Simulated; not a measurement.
# GdInPt4 (F-43m): N as an interstitial

Aim: put N as an interstitial into a supercell of GdInPt4 (F-43m) with 24 atoms, relax the atoms and find what it costs and how the neighbours respond.

Method: DFT PBEsol, scalar-relativistic, plane waves, PAW.

1 further run of the same task is left out (set aside as unsound or not needed). Runs told in other sessions of the task aren't counted.

### Step 1. Starting point

The cell holds 25 atoms (Gd4In4NPt16): a = 7.555 Å, b = 7.555 Å, c = 7.555 Å, α = 90.00°, β = 90.00°, γ = 90.00°.

As a file:

```
CELL_PARAMETERS angstrom
7.55527 0.00000 0.00000
0.00000 -7.55527 0.00000
0.00000 0.00000 -7.55527
ATOMIC_POSITIONS crystal
Gd 0.50000 0.00000 0.50000
Gd 0.00000 0.50000 0.50000
Gd 0.99887 0.99809 0.99926
Gd 0.50000 0.50000 0.00000
In 0.25000 0.25000 0.25000
In 0.75000 0.75000 0.25000
In 0.75000 0.25000 0.75000
In 0.26184 0.74928 0.73352
Pt 0.37741 0.86832 0.12113
Pt 0.87542 0.37542 0.12458
Pt 0.87542 0.87542 0.62458
Pt 0.37542 0.37542 0.62458
Pt 0.37542 0.12458 0.87542
Pt 0.87542 0.62458 0.87542
Pt 0.87542 0.12458 0.37542
Pt 0.37542 0.62458 0.37542
Pt 0.62458 0.87542 0.87542
Pt 0.12458 0.37542 0.87542
Pt 0.12458 0.87542 0.37542
Pt 0.62458 0.37542 0.37542
Pt 0.62458 0.12458 0.12458
Pt 0.13624 0.62139 0.12880
Pt 0.12458 0.12458 0.62458
Pt 0.62458 0.62458 0.62458
N 0.18750 0.83098 0.97591
```

The host was relaxed before at PBEsol: a = 7.555 Å, b = 7.555 Å, c = 7.555 Å, α = 90.00°, β = 90.00°, γ = 90.00° (conventional cell), 17.970 Å³/atom.

Places, in fractions of the supercell: N as an interstitial at (0.188, 0.833, 0.979). Its neighbours start displaced at random, with a spread of 0.05 Å in each coordinate.

### Step 2. The perfect crystal in the supercell of 24 atoms

input.yaml reads:

```yaml
crystal:
  lattice:
    - [7.5552690992, 0.0, 0.0]
    - [0.0, -7.5552690992, 0.0]
    - [0.0, 0.0, -7.5552690992]
  atoms:
    - { symbol: Gd, position: [0.5, 1.0, 0.5], spin: 7.61 }
    - { symbol: Gd, position: [0.0, 0.5, 0.5], spin: 7.61 }
    - { symbol: Gd, position: [0.0, 1.0, 0.0], spin: 7.61 }
    - { symbol: Gd, position: [0.5, 0.5, 0.0], spin: 7.61 }
    - { symbol: In, position: [0.25, 0.25, 0.25] }
    - { symbol: In, position: [0.75, 0.75, 0.25] }
    - { symbol: In, position: [0.75, 0.25, 0.75] }
    - { symbol: In, position: [0.25, 0.75, 0.75] }
    - { symbol: Pt, position: [0.3754159893, 0.8754159893, 0.1245840107] }
    - { symbol: Pt, position: [0.8754159893, 0.3754159893, 0.1245840107] }
    - { symbol: Pt, position: [0.8754159893, 0.8754159893, 0.6245840107] }
    - { symbol: Pt, position: [0.3754159893, 0.3754159893, 0.6245840107] }
    - { symbol: Pt, position: [0.3754159893, 0.1245840107, 0.8754159893] }
    - { symbol: Pt, position: [0.8754159893, 0.6245840107, 0.8754159893] }
    - { symbol: Pt, position: [0.8754159893, 0.1245840107, 0.3754159893] }
    - { symbol: Pt, position: [0.3754159893, 0.6245840107, 0.3754159893] }
    - { symbol: Pt, position: [0.6245840107, 0.8754159893, 0.8754159893] }
    - { symbol: Pt, position: [0.1245840107, 0.3754159893, 0.8754159893] }
    - { symbol: Pt, position: [0.1245840107, 0.8754159893, 0.3754159893] }
    - { symbol: Pt, position: [0.6245840107, 0.3754159893, 0.3754159893] }
    - { symbol: Pt, position: [0.6245840107, 0.1245840107, 0.1245840107] }
    - { symbol: Pt, position: [0.1245840107, 0.6245840107, 0.1245840107] }
    - { symbol: Pt, position: [0.1245840107, 0.1245840107, 0.6245840107] }
    - { symbol: Pt, position: [0.6245840107, 0.6245840107, 0.6245840107] }
basis:
  ecutwfc: 420
  xc_grid: 2
kpoints:
  mp_grid: { grid: [3, 3, 3], shift: [0.0, 0.0, 0.0] }
hamiltonian:
  xc: pbesol
scf:
  occupations: { method: gaussian, width: 0.05 }
  lower_state_search: "off"
output:
  forces: true
  stress: true
  eigenvalues: true
  populations: true
  hubbard: { sites: [{ species: Gd, l: f }] }
magnetization:
  spin_polarized: true
```

The run is started by

```sh
$ dft run input.yaml --threads 8 --pin off --max-ram 14336MiB --backend cpu --events-out ev --progress --plain --runs-dir out
```

What it wrote:

```text
Warning: RAYON_NUM_THREADS=8 ignored (pool sized by the plan → 8); use --threads N
Gd: projections on atomic orbitals take those of the free atom [Kr 4d10] 4f7 5s2 5p6 5d1 6s2, of charge +0.00 (hamiltonian.pseudopotentials.projection_atoms); the dataset's partial waves leave at most 2.5e-4 of an orbital's norm unspanned inside its sphere
Engine: dft, aarch64-unknown-linux-gnu
Pseudopotentials: kind: paw
Pseudopotential: Gd, paw, valence charge 18, recommended cutoff 420 eV (normal), Gd.paw
Pseudopotential: In, paw, valence charge 13, recommended cutoff 420 eV (normal), In.paw
Pseudopotential: Pt, paw, valence charge 18, recommended cutoff 420 eV (normal), Pt.paw
Functional definition: PBEsol
  exchange = pbesol_x
  correlation = pbesol_c
Crystal: 24 atoms, lattice volume = 431.271 Å³
Basis set: ecut = 420 eV, 8385 PW (Γ), exchange–correlation on 108×108×108 points (8 copies of the dense FFT grid, shifted against one another)
Bands: 266, of which v1, the nominal top of the filled ones, is band 206 counted from 1 (205 counted from 0)
Symmetry: 96 space group operations
Space group: F-43m (ITA 216), of the structure as read, at distance tolerance 7.6e-5 Å
Magnetic group: BNS 216.74 (UNI 1576), of the structure as read, at distance tolerance 7.6e-5 Å
k-points: 4 of 27 (time reversal used)
Non-local potential: Gd, projectors of the file, l = 0: 3, l = 1: 2, l = 2: 2, l = 3: 3
Non-local potential: In, projectors of the file, l = 0: 2, l = 1: 2, l = 2: 2, l = 3: 2
Non-local potential: Pt, projectors of the file, l = 0: 3, l = 1: 2, l = 2: 2, l = 3: 1
PAW form: soft (Blöchl's): semilocal exchange-correlation on the pseudo side does not see the compensation charge
PAW frozen core: Gd, regenerated for the run's functional, and the local potential with it (the file was generated under x = pbe(κ = 0.804, μ = 0.2195149727645171), c = pbe(β = 0.06672455060314922))
PAW frozen core: In, regenerated for the run's functional, and the local potential with it (the file was generated under x = pbe(κ = 0.804, μ = 0.2195149727645171), c = pbe(β = 0.06672455060314922))
PAW frozen core: Pt, regenerated for the run's functional, and the local potential with it (the file was generated under x = pbe(κ = 0.804, μ = 0.2195149727645171), c = pbe(β = 0.06672455060314922))
PAW one-centre angular grid: Gd, 590 points (default); XC on 64 Gauss nodes
PAW one-centre angular grid: In, 590 points (default); XC on 64 Gauss nodes
PAW one-centre angular grid: Pt, 590 points (default); XC on 64 Gauss nodes
Initial density: superposition of atomic densities (chi_scale 0.1, normalization cell, long waves kept (reshape's long-wave potential 0.00 eV rms))
Starting moments: Σ|m| = 30.44 μB on 4 of 24 sites
Initial wavefunctions: pseudopotential atomic-orbital guess
Functional: x = pbesol(κ = 0.804, μ = 0.12345679012345678), c = pbesol(β = 0.046)
SCF iter   1: F=—  HF=-257287.616365 eV  |F-HF|=—  |Δ(HF+E_count)|=         —  Δρ=4.82e-1 (↑1.83e-1 ↓4.82e-1)  dr2=2.73e3  dr2_m=1.22e2  M=1.915 μB ∫|m|=5.703 μB  β_m=0.02  ethr=3.10e-3  ⟨swp⟩=6.0  Hψ=6982  notcnv=0  defer=38
Mixer restart at iter 1: flushing history
preconditioner: auto → Kerker (q_TF=auto, 2.708 Å⁻¹)  [metal: Δε(μ)=0.018 eV  Ē_g=10.025 eV  σ=0.050 eV  W_gap=0.19  n_scr=146 (ndim 8)  ℏωp=29.7 eV  f_vac=0.000  D(μ)=21.50/eV (n_scr^D=202)]
spin=Collinear: Kerker preconditioning applied to the charge; magnetization (m = ρ↑ − ρ↓) channel mixes plain (no charge-response kernel on spin).
SCF iter   2: F=—  HF=-257232.547435 eV  |F-HF|=—  |Δ(HF+E_count)|=    5.51e1  Δρ=4.52e-1 (↑1.71e-1 ↓4.52e-1)  dr2=2.40e3  dr2_m=1.09e2  M=2.240 μB ∫|m|=5.187 μB  β_m=0.03  ethr=3.10e-3  ⟨swp⟩=2.0  Hψ=3298  notcnv=0  defer=331
Mixer restart at iter 2: flushing history
SCF iter   3: F=—  HF=-257192.704923 eV  |F-HF|=—  |Δ(HF+E_count)|=    3.98e1  Δρ=1.36e-1 (↑1.36e-1 ↓1.19e-1)  dr2=4.51e2  dr2_m=1.27e1  M=20.542 μB ∫|m|=20.679 μB  β_m=0.08  ethr=3.10e-3  ⟨swp⟩=2.6  Hψ=3025  notcnv=0  defer=341
Mixer restart at iter 3: flushing history
SCF iter   4: F=—  HF=-257184.740161 eV  |F-HF|=—  |Δ(HF+E_count)|=    7.96e0  Δρ=1.66e-1 (↑1.09e-1 ↓1.66e-1)  dr2=7.15e1  dr2_m=6.43e1  M=29.629 μB ∫|m|=30.336 μB  β_m=0.21  ethr=3.10e-3  ⟨swp⟩=2.6  Hψ=2883  notcnv=0  defer=325
Mixer restart at iter 4: flushing history
SCF iter   5: F=—  HF=-257179.548167 eV  |F-HF|=—  |Δ(HF+E_count)|=    5.19e0  Δρ=1.35e-1 (↑9.08e-2 ↓1.35e-1)  dr2=6.06e1  dr2_m=4.14e1  M=29.146 μB ∫|m|=29.774 μB  β_m=0.38  ethr=3.10e-3  ⟨swp⟩=2.2  Hψ=2837  notcnv=0  defer=316
Mixer restart at iter 5: flushing history
[... 3 lines left out ...]
spin-set hold released at iteration 7 (site moments contracting): the magnetisation degrees of freedom join the quasi-Newton model from the next iteration; the mixer history was flushed
SCF iter   8: F=—  HF=-257166.570073 eV  |F-HF|=—  |Δ(HF+E_count)|=    3.91e0  Δρ=2.48e-2 (↑8.20e-3 ↓2.48e-2)  dr2=2.36e0  dr2_m=7.11e-1  M=28.107 μB ∫|m|=28.410 μB  β_m=0.30  ethr=2.36e-3  ⟨swp⟩=2.9  Hψ=4531  notcnv=0  defer=312
SCF iter   9: F=—  HF=-257173.601886 eV  |F-HF|=—  |Δ(HF+E_count)|=    7.03e0  Δρ=8.70e-3 (↑3.90e-3 ↓8.70e-3)  dr2=5.43e-1  dr2_m=7.88e-2  M=28.129 μB ∫|m|=28.308 μB  β_m=0.36  ethr=5.72e-4  ⟨swp⟩=2.2  Hψ=3456  notcnv=0  defer=313
SCF iter  10: F=—  HF=-257174.100936 eV  |F-HF|=—  |Δ(HF+E_count)|=   4.99e-1  Δρ=3.64e-3 (↑2.67e-3 ↓3.64e-3)  dr2=2.51e-1  dr2_m=1.70e-3  M=28.177 μB ∫|m|=28.356 μB  β_m=0.64  ethr=1.32e-4  ⟨swp⟩=2.9  Hψ=3280  notcnv=0  defer=313
SCF iter  11: F=—  HF=-257174.010850 eV  |F-HF|=—  |Δ(HF+E_count)|=   9.01e-2  Δρ=1.63e-3 (↑1.06e-3 ↓1.63e-3)  dr2=2.02e-2  dr2_m=4.62e-3  M=28.158 μB ∫|m|=28.285 μB  β_m=0.79  ethr=6.10e-5  ⟨swp⟩=2.4  Hψ=3663  notcnv=0  defer=313
SCF iter  12: F=—  HF=-257174.013735 eV  |F-HF|=—  |Δ(HF+E_count)|=   2.88e-3  Δρ=7.16e-4 (↑4.33e-4 ↓7.16e-4)  dr2=8.56e-3  dr2_m=3.57e-4  M=28.166 μB ∫|m|=28.277 μB  β_m=0.89  ethr=4.90e-6  ⟨swp⟩=3.4  Hψ=3955  notcnv=0  defer=314
SCF iter  13: F=—  HF=-257174.011951 eV  |F-HF|=—  |Δ(HF+E_count)|=   1.78e-3  Δρ=1.99e-4 (↑1.80e-4 ↓1.99e-4)  dr2=1.30e-3  dr2_m=5.36e-6  M=28.180 μB ∫|m|=28.280 μB  β_m=0.89  ethr=2.08e-6  ⟨swp⟩=2.0  Hψ=3076  notcnv=0  defer=314
SCF iter  14: F=—  HF=-257174.011702 eV  |F-HF|=—  |Δ(HF+E_count)|=   2.49e-4  Δρ=1.31e-4 (↑7.20e-5 ↓1.31e-4)  dr2=8.80e-5  dr2_m=3.26e-5  M=28.185 μB ∫|m|=28.285 μB  β_m=0.94  ethr=3.15e-7  ⟨swp⟩=2.0  Hψ=2655  notcnv=0  defer=314
SCF iter  15: F=—  HF=-257174.009450 eV  |F-HF|=—  |Δ(HF+E_count)|=   2.25e-3  Δρ=2.05e-5 (↑9.25e-6 ↓2.05e-5)  dr2=2.32e-6  dr2_m=2.65e-7  M=28.186 μB ∫|m|=28.287 μB  β_m=0.96  ethr=2.14e-8  ⟨swp⟩=2.0  Hψ=3091  notcnv=0  defer=314
SCF iter  16: F=—  HF=-257174.009451 eV  |F-HF|=—  |Δ(HF+E_count)|=   1.48e-6  Δρ=4.15e-6 (↑2.69e-6 ↓4.15e-6)  dr2=2.47e-7  dr2_m=1.03e-8  M=28.185 μB ∫|m|=28.286 μB  β_m=0.96  ethr=5.62e-10  ⟨swp⟩=2.0  Hψ=3187  notcnv=0  defer=314
SCF iter  17: F=-257174.009451 eV  HF=-257174.009451 eV  |F-HF|=8.70e-8  |Δ(HF+E_count)|=   3.18e-8  Δρ=2.42e-6 (↑1.26e-6 ↓2.42e-6)  dr2=6.67e-8  dr2_m=1.97e-9  M=28.185 μB ∫|m|=28.286 μB  ethr=2.43e-11  ⟨swp⟩=11.0  Hψ=9319  notcnv=0
SCF 1 converged in 17 iterations: F = -257174.009451 eV  dr2 = 6.67e-8
SCF converged after 17 iterations
Magnetization: 28.1852 μB (220.0926 up, 191.9074 down)
Absolute magnetization: 28.2868 μB (∫|ρ↑−ρ↓|, with the PAW one-centre terms)
Spin contamination: 0.1217 ħ² per cell (⟨S²⟩ above its minimum at these occupations)
Per-site moments (μB) at R_I (Å): [(6.9208678156938745, 1.2924455395734913), (6.9208678156938745, 1.2924455395734913), (6.9208678156938745, 1.2924455395734913), (6.920867815693875, 1.2924455395734913), (0.00011869098123456348, 1.2916637514523142), (0.00011869098123446128, 1.291663751452314), (0.00011869098123498173, 1.291663751452314), (0.000118690981234809, 1.291663751452314), (0.010496967328663237, 1.0981993736380622), (0.010496967328663395, 1.0981993736380622), (0.010496967328662746, 1.0981993736380622), (0.010496967328663868, 1.0981993736380622), (0.010496967328663408, 1.0981993736380622), (0.010496967328662272, 1.0981993736380622), (0.01049696732866373, 1.0981993736380622), (0.010496967328663696, 1.0981993736380622), (0.010496967328662682, 1.0981993736380622), (0.010496967328663873, 1.0981993736380622), (0.010496967328663785, 1.0981993736380622), (0.01049696732866354, 1.0981993736380622), (0.01049696732866423, 1.0981993736380622), (0.01049696732866412, 1.0981993736380622), (0.010496967328664572, 1.0981993736380622), (0.010496967328663759, 1.0981993736380622)]
Free energy (F): -257174.009451 eV
Harris-Foulkes:  -257174.009451 eV  (|F-HF|=8.70e-8)
Internal energy: -257173.992860 eV  (E = F + TS)
E sigma→0 (E₀):  -257174.001156 eV
Entropy (-TS):   -0.016591 eV (-0.691 meV/atom)
Fermi energy:    19.447701 eV
--- Per-component energies (eV) ---
  E_band       = -2431.757796
  E_kinetic    = 12819.360507
  E_local      = -38666.070257  (includes V_loc(G=0)·N_el)
  E_nonlocal   = 5889.340710
  E_hartree    = 15050.565571
  E_xc         = -5963.516050
  E_vxc        = -6270.737232  (∫ρ·V_xc dr)
  E_paw        = -190791.571889  (= ΣΔE_a)
  E_vpaw       = -6304.768147  (= ΣTr[D̂ρ^β])
  E_aug_tail   = 0.002974  (compensation charges beyond the density's cutoff)
  E_ewald      = -55520.284418
  E_core_change = 8.179992  (= ΣΔE_core)
  E_smearing   = -0.016591  (= −TS)
  E_closure    = -0.000000  (closes the sum)
  Σ components = -257174.009451   (vs F -257174.009451, Δ=0.00e0)
--- Forces (eV/Å), atoms counted from 1 ---
  atom   1  Gd    -0.00000000     0.00000000    -0.00000000
  atom   2  Gd    -0.00000000    -0.00000000     0.00000000
  atom   3  Gd    -0.00000000    -0.00000000    -0.00000000
  atom   4  Gd    -0.00000000    -0.00000000    -0.00000000
  atom   5  In    -0.00000000    -0.00000000    -0.00000000
  atom   6  In     0.00000000    -0.00000000    -0.00000000
  atom   7  In     0.00000000    -0.00000000     0.00000000
  atom   8  In    -0.00000000    -0.00000000    -0.00000000
  atom   9  Pt    -0.00593770     0.00593770    -0.00593770
  atom  10  Pt    -0.00593770     0.00593770    -0.00593770
  atom  11  Pt    -0.00593770     0.00593770    -0.00593770
  atom  12  Pt    -0.00593770     0.00593770    -0.00593770
  atom  13  Pt    -0.00593770    -0.00593770     0.00593770
  atom  14  Pt    -0.00593770    -0.00593770     0.00593770
  atom  15  Pt    -0.00593770    -0.00593770     0.00593770
  atom  16  Pt    -0.00593770    -0.00593770     0.00593770
  atom  17  Pt     0.00593770     0.00593770     0.00593770
  atom  18  Pt     0.00593770     0.00593770     0.00593770
  atom  19  Pt     0.00593770     0.00593770     0.00593770
  atom  20  Pt     0.00593770     0.00593770     0.00593770
  atom  21  Pt     0.00593770    -0.00593770    -0.00593770
  atom  22  Pt     0.00593770    -0.00593770    -0.00593770
  atom  23  Pt     0.00593770    -0.00593770    -0.00593770
  atom  24  Pt     0.00593770    -0.00593770    -0.00593770
  max |Σ_I F_I| component: 1.18e-16 eV/Å
--- Stress (GPa, compression-positive) ---
        0.100278       0.000000       0.000000
        0.000000       0.100278       0.000000
       -0.000000       0.000000       0.100278
  P = ⅓ Tr σ = 0.1003 GPa (1.003 kbar)
--- Band table (eV; the first three rows and the last of 8) ---
  k-point 0 ↑: bands = ["-79.0633", "-79.0450", "-79.0450", "-79.0450", "-79.0431", "-79.0431", "-79.0431", "-79.0248", "-79.0248", "-79.0248", "-79.0248", "-79.0248", "-79.0248", "-79.0248", "-79.0248", "-79.0248", "-33.7388", "-33.5126", "-33.5126", "-33.5126", "-33.4975", "-33.4975", "-33.4975", "-33.3846", "-33.3846", "-33.3846", "-33.2578", "-33.2578", "-33.2578", "-33.2578", "-33.2578", "-33.2578", "-33.2545", "-33.2545", "-33.2245", "-33.2245", "-33.2245", "-33.2185", "-33.2185", "-33.2185", "-33.1894", "-33.1894", "-33.1894", "-33.1894", "-33.1894", "-33.1894", "-33.1569", "-33.1569", "-33.1569", "-33.1493", "-33.1493", "-33.1493", "-33.0658", "-33.0658", "-33.0658", "-33.0566", "-33.0566", "-33.0566", "-33.0566", "-33.0566", "-33.0566", "-33.0504", "-33.0504", "-33.0504", "-25.3297", "-25.3282", "-25.3282", "-25.3282", "-2.8408", "-2.8408", "-2.8408", "-2.8284", "-2.8284", "-2.8284", "-2.8284", "-2.8284", "-2.8284", "-2.8268", "-2.8268", "-2.8268", "4.7707", "4.7707", "4.7707", "4.7834", "4.7834", "4.7834", "4.7837", "4.7837", "4.7837", "4.7837", "4.7837", "4.7837", "4.7879", "4.7879", "4.7879", "4.7980", "4.7980", "4.7980", "4.7991", "4.7991", "9.6460", "11.9103", "12.2967", "12.2967", "12.2967", "12.4566", "12.4566", "12.4566", "13.1184", "13.1184", "13.1184", "13.2043", "13.2043", "13.2043", "14.2999", "14.2999", "14.2999", "14.3490", "14.3490", "14.3490", "14.3946", "14.3946", "14.4907", "14.4907", "14.4907", "14.4907", "14.4907", "14.4907", "14.7111", "14.7111", "14.7111", "14.8537", "14.8537", "14.8537", "15.0419", "15.0419", "15.0419", "15.0567", "15.0567", "15.0567", "15.0567", "15.0567", "15.0567", "15.1666", "15.1704", "15.1704", "15.1704", "15.2008", "15.2008", "15.2008", "15.2194", "15.2194", "15.2194", "15.2259", "15.2259", "15.2259", "15.2259", "15.2259", "15.2259", "15.2756", "15.2756", "15.2756", "15.5525", "15.5525", "15.5525", "15.5525", "15.5525", "15.5525", "15.5923", "15.5923", "15.5923", "15.8143", "15.8143", "15.8143", "15.8254", "15.8254", "15.8254", "16.0622", "16.0622", "16.0622", "16.0622", "16.0622", "16.0622", "16.3541", "16.3541", "16.3541", "16.4920", "16.4920", "16.4920", "16.4920", "16.4920", "16.4920", "17.6114", "17.6114", "17.6114", "17.7359", "17.7359", "17.7359", "17.7753", "17.7753", "17.7866", "17.7866", "17.7866", "17.7866", "17.7866", "17.7866", "17.8258", "17.8258", "17.8258", "17.9861", "17.9861", "17.9861", "17.9960", "17.9960", "17.9960", "18.7672", "18.7672", "18.7672", "18.9085", "19.9758", "19.9758", "20.2111", "20.2111", "20.2111", "20.2207", "20.2207", "20.2207", "20.9302", "21.0537", "21.0537", "21.0537", "21.0537", "21.0537", "21.0537", "22.4268", "22.4268", "22.4268", "22.4427", "22.4427", "22.4427", "22.4427", "22.4427", "22.4427", "23.8130", "23.8130", "23.8130", "24.3010", "24.3010", "24.3010", "24.4143", "24.4143", "24.4143", "26.4119", "26.4119", "26.4119", "26.6470", "26.6470", "26.6470", "26.8021", "26.8021", "26.8021", "26.8021", "26.8021", "26.8021", "27.0333", "27.0333"]
[... 3 lines left out ...]
--- Löwdin populations: 24 sites ---
  site symbol       q [e]    m [muB]
     0     Gd     17.9261     7.0061
     1     Gd     17.9261     7.0061
     2     Gd     17.9261     7.0061
     3     Gd     17.9261     7.0061
     4     In     13.3213     0.0045
     5     In     13.3213     0.0045
     6     In     13.3213     0.0045
     7     In     13.3213     0.0045
     8     Pt     17.7950     0.0091
     9     Pt     17.7950     0.0091
    10     Pt     17.7950     0.0091
    11     Pt     17.7950     0.0091
    12     Pt     17.7950     0.0091
    13     Pt     17.7950     0.0091
    14     Pt     17.7950     0.0091
    15     Pt     17.7950     0.0091
    16     Pt     17.7950     0.0091
    17     Pt     17.7950     0.0091
    18     Pt     17.7950     0.0091
    19     Pt     17.7950     0.0091
    20     Pt     17.7950     0.0091
    21     Pt     17.7950     0.0091
    22     Pt     17.7950     0.0091
    23     Pt     17.7950     0.0091
  spilling = 0.005558 (of n_electrons = 412.000000)
--- Occupation matrices: 4 shells (Löwdin-built; ε = 2.00e-2, provisional) ---
  Gd0 f_4F: site group Td (-43m)
  Gd0 f_4F up     Tr n = 6.9940  λ = 0.999 0.999 0.999 0.999 0.999 0.999 0.999  [7× z3 0.14 (T1 0.43) T1(0.43)]
  Gd0 f_4F dn     Tr n = 0.1664  λ = 0.017 0.023 0.023 0.023 0.027 0.027 0.027  [7× z3 0.14 (T1 0.43) T1(0.43)]
  Gd1 f_4F: site group Td (-43m)
  Gd1 f_4F up     Tr n = 6.9940  λ = 0.999 0.999 0.999 0.999 0.999 0.999 0.999  [7× z3 0.14 (T1 0.43) T1(0.43)]
  Gd1 f_4F dn     Tr n = 0.1664  λ = 0.017 0.023 0.023 0.023 0.027 0.027 0.027  [7× z3 0.14 (T1 0.43) T1(0.43)]
  Gd2 f_4F: site group Td (-43m)
  Gd2 f_4F up     Tr n = 6.9940  λ = 0.999 0.999 0.999 0.999 0.999 0.999 0.999  [7× z3 0.14 (T1 0.43) T1(0.43)]
  Gd2 f_4F dn     Tr n = 0.1664  λ = 0.017 0.023 0.023 0.023 0.027 0.027 0.027  [7× z3 0.14 (T1 0.43) T1(0.43)]
  Gd3 f_4F: site group Td (-43m)
  Gd3 f_4F up     Tr n = 6.9940  λ = 0.999 0.999 0.999 0.999 0.999 0.999 0.999  [7× z3 0.14 (T1 0.43) T1(0.43)]
  Gd3 f_4F dn     Tr n = 0.1664  λ = 0.017 0.023 0.023 0.023 0.027 0.027 0.027  [7× z3 0.14 (T1 0.43) T1(0.43)]
  Tr n, λ and their labels are of the run-group-symmetrised matrices; stabiliser: 96 of 192 elements of G0×{1,Θ} (closed), max defect 4.0e-15 at τ = 4.2e-3
```

Wall time 55 s (8 threads of Arm Neoverse V1, shared host); peak memory 3.9 GiB.

In short: volume 17.970 Å³/atom, pressure 0.10 GPa, metallic, spin moments in the atoms' spheres Gd 6.92 μB.

(Part 1 of 3 ends here.)
